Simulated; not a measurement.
**SrO (Fm-3m): relaxations under a series of pressures, by script**

Aim: relaxations under a series of pressures, for SrO (Fm-3m), run from a script.

The COD entry's cell or inner coordinates are ideal or old and differ from later refinements, so a difference from it is no clean test against experiment.

All numbers are computed with the Python package of the program. Level of theory: DFT PBE, plane waves, PAW.

### 1 The system

Symmetry: Fm-3m, No. 225, cubic system. The conventional cell has a = 5.133 Å, b = 5.133 Å, c = 5.133 Å, α = 90.00°, β = 90.00°, γ = 90.00°. Around Sr (site symmetry m-3m) lie 6 O at 2.57 Å. O (site symmetry m-3m) is surrounded by 6 Sr at 2.57 Å.

The script holds or builds the structure itself.

### 2 Script

Contents of run_compress.py:

```python
"""Cell of SrO under pressure."""

import logging
import sys
import warnings

import dft as az
import numpy as np

logging.basicConfig(stream=sys.stdout, format="%(levelname)s:%(name)s:%(message)s")
log = logging.getLogger("dft_job")
log.setLevel(logging.INFO)

def edges_and_angles(cell):
    cell = np.asarray(cell)
    a, b, c = np.linalg.norm(cell, axis=1)
    cosines = cell[1] @ cell[2] / (b * c), cell[0] @ cell[2] / (a * c), cell[0] @ cell[1] / (a * b)
    return (a, b, c, *np.degrees(np.arccos(cosines)))


def main() -> None:
    warnings.simplefilter("ignore", az.DeckWarning)

    lattice = az.Lattice.of(
        [0.0, 2.5663, 2.5663],
        [2.5663, 0.0, 2.5663],
        [2.5663, 2.5663, 0.0],
    )
    sites = [
        ("Sr", [0.5, 0.5, 0.5]),
        ("O", [0.0, 0.0, 0.0]),
    ]
    crystal = az.Crystal(lattice=lattice)
    for symbol, position in sites:
        crystal = crystal.atom(symbol, position)

    calculation = (
        crystal.calculation()
        .kpoints(6, 6, 6, center="gamma")
        .basis(420)
        .occupations("fixed")  # no smearing
        .pseudopotentials("paw")
        .functional("pbe")
    )

    # H = F + PV, with 1 GPa A^3 = 1/160.21766 eV
    rows = []
    for pressure in [-2, 0, 2, 5, 10]:
        res = calculation.relax(cell=True, pressure=pressure).run()
        cell = res.lattice.cell_ang
        n_atoms = len(res.lattice.sites)
        volume = abs(np.linalg.det(cell)) / n_atoms
        enthalpy = res.report["free_energy_ev"] / n_atoms + pressure * volume / 160.21766
        rows.append((pressure, volume, enthalpy, *edges_and_angles(cell)))
        log.info(f"{pressure} GPa done: {volume:.4f} A^3/atom")

    log.info(" P (GPa)  V (A^3/atom)  H (eV/atom)     a       b       c")
    for row in rows:
        log.info("{:8.1f} {:12.4f} {:14.5f} {:7.4f} {:7.4f} {:7.4f}".format(*row[:6]))
    p, v = np.array([row[0] for row in rows], float), np.array([row[1] for row in rows])
    print("mean bulk modulus between rows (GPa):", np.round(-np.diff(p) / np.diff(np.log(v)), 1))


if __name__ == "__main__":
    main()
```

### 3 What the engine is handed

The package turns the script's settings into the engine's input (first run):

```yaml
crystal:
  lattice:
    - [0.0, 2.5663, 2.5663]
    - [2.5663, 0.0, 2.5663]
    - [2.5663, 2.5663, 0.0]
  atoms:
    - { symbol: Sr, position: [0.5, 0.5, 0.5] }
    - { symbol: O, position: [0.0, 0.0, 0.0] }
basis:
  ecutwfc: 420.0
kpoints:
  mp_grid:
    grid: [6, 6, 6]
    shift: [0.0, 0.0, 0.0]
hamiltonian:
  xc: pbe
  pseudopotentials:
    kind: paw
scf:
  occupations:
    method: fixed
relax:
  cell:
    p_target: -2.0
```

### 4 Launch

Launch:

```bash
$ python run_compress.py
```

Standard output:

```text
INFO:dft_job:-2 GPa done: 17.9629 A^3/atom
INFO:dft_job:0 GPa done: 17.5234 A^3/atom
INFO:dft_job:2 GPa done: 17.1301 A^3/atom
INFO:dft_job:5 GPa done: 16.6283 A^3/atom
INFO:dft_job:10 GPa done: 15.9312 A^3/atom
INFO:dft_job: P (GPa)  V (A^3/atom)  H (eV/atom)     a       b       c
INFO:dft_job:    -2.0      17.9629    -2057.53580  3.7037  3.7037  3.7037
INFO:dft_job:     0.0      17.5234    -2057.31438  3.6733  3.6733  3.6733
INFO:dft_job:     2.0      17.1301    -2057.09806  3.6456  3.6456  3.6456
INFO:dft_job:     5.0      16.6283    -2056.78211  3.6096  3.6096  3.6096
INFO:dft_job:    10.0      15.9312    -2056.27440  3.5585  3.5585  3.5585
mean bulk modulus between rows (GPa): [ 80.7  88.1 100.9 116.7]
```

It took 12 s on 1 thread of Arm Neoverse V2, shared host; peak memory 0.34 GiB.

### 5 What each run gave

One row for each of the 5 runs:

| run | pressure asked (GPa) | energy from run 2 (meV/atom) | final volume (Å³/atom) | pressure (GPa) | gap on the mesh (eV) | SCF cycles in all | CPU time (s) |
| --- | --- | --- | --- | --- | --- | --- | --- |
| 1 | -2 | 2.81 | 17.96 | -1.97 | 3.33 | 38 | 2.7 |
| 2 | 0 | 0.00 | 17.52 | 0.01 | 3.33 | 36 | 2.7 |
| 3 | 2 | 2.48 | 17.13 | 2.03 | 3.32 | 24 | 1.5 |
| 4 | 5 | 13.34 | 16.63 | 5.00 | 3.30 | 35 | 2.2 |
| 5 | 10 | 45.64 | 15.93 | 9.99 | 3.27 | 39 | 2.4 |

### 6 Path of the relaxation of run 1

The steps of the relaxation:

| step | energy from step 1 (eV/cell) | largest force component (eV/Å) | pressure (GPa) | volume (Å³) |
| --- | --- | --- | --- | --- |
| 1 | 0.0000 | 0.0000 | 3.33 | 33.80 |
| 2 | 0.0478 | 0.0000 | -5.79 | 37.67 |
| 3 | 0.0001 | 0.0000 | -2.34 | 35.96 |
| 4 | -0.0022 | 0.0000 | -2.01 | 35.81 |
| 5 | -0.0083 | 0.0000 | -1.73 | 35.81 |
| 6 | -0.0067 | 0.0000 | -1.98 | 35.93 |
| 7 | -0.0070 | 0.0000 | -1.97 | 35.93 |

Step 1 is the start. Steps 5, 7 each repeat the geometry before them on a plane-wave basis chosen anew, so the energy can jump there without any move.

Lengths and angles in the start's conventional setting:

«Before» is this run's own start.

|  | before | after | change |
| --- | --- | --- | --- |
| a (Å) | 5.133 | 5.238 | +2.1 % |
| b (Å) | 5.133 | 5.238 | +2.1 % |
| c (Å) | 5.133 | 5.238 | +2.1 % |
| volume (Å³/atom) | 16.90 | 17.96 | +6.3 % |
| shortest distance (Å) | 2.566 | 2.619 | +2.1 % |
| space group (0.01 Å) | Fm-3m | Fm-3m | same |

The run keeps the 48 symmetry operations of the start, so it could not have lowered the symmetry.

Under a set pressure the enthalpy E + pV is minimised, so E itself may rise.

### 7 How the relaxation of run 5 went

Relaxation path:

```
step  energy from step 1 (eV/cell)  largest force component (eV/Å)  pressure (GPa)  volume (Å³)
   1                        0.0000                          0.0000            3.33        33.80
   2                        0.3214                          0.0000           22.77        29.34
   3                        0.0599                          0.0000            9.13        32.13
   4                        0.0720                          0.0000            9.97        31.92
   5                        0.0751                          0.0000            9.78        31.92
   6                        0.0783                          0.0000            9.99        31.86
   7                        0.0786                          0.0000            9.99        31.86
```

Step 1 is the start. Steps 5, 7 each repeat the geometry before them on a plane-wave basis chosen anew, so the energy can jump there without any move. Step 2 was tried and not accepted.

Lengths and angles in the start's conventional setting:

«Before» is this run's own start.

|  | before | after | change |
| --- | --- | --- | --- |
| a (Å) | 5.133 | 5.032 | -2.0 % |
| b (Å) | 5.133 | 5.032 | -2.0 % |
| c (Å) | 5.133 | 5.032 | -2.0 % |
| volume (Å³/atom) | 16.90 | 15.93 | -5.7 % |
| shortest distance (Å) | 2.566 | 2.516 | -2.0 % |
| space group (0.01 Å) | Fm-3m | Fm-3m | same |

Forces and stress were held to the start's 48 operations: a distortion of lower symmetry was not tested.

Under a set pressure the enthalpy E + pV is minimised, so E itself may rise.

### 8 Outcome

```
                                   quantity              value
bulk modulus between neighbouring pressures  80.7 to 116.7 GPa
                              runs compared                  5
                            range of energy     45.64 meV/atom
```

**Reading.** The crystal stiffens as it is compressed. The volume falls from 17.96 Å³ an atom at -2 GPa to 15.93 at 10 GPa, by 11.3 %. Between -2 and 0 GPa, -V dP/dV is about 81 GPa, a mean over that step. In run 1, over 4 moves the cell grew by 6.3 % in volume under the -2 GPa asked, and the space group stayed Fm-3m. In run 5, over 3 moves the cell shrank by 5.7 % in volume under the 10 GPa asked, and the space group stayed Fm-3m. Reading the output:
- At a fixed pressure a relaxation lowers the enthalpy F + PV, while F alone can rise.
- Of the deposited cell: the entry's cell lengths or inner coordinates differ somewhat from later room-temperature determinations.
- Symmetry can't fall along the series, so a phase of lower symmetry is not reached.
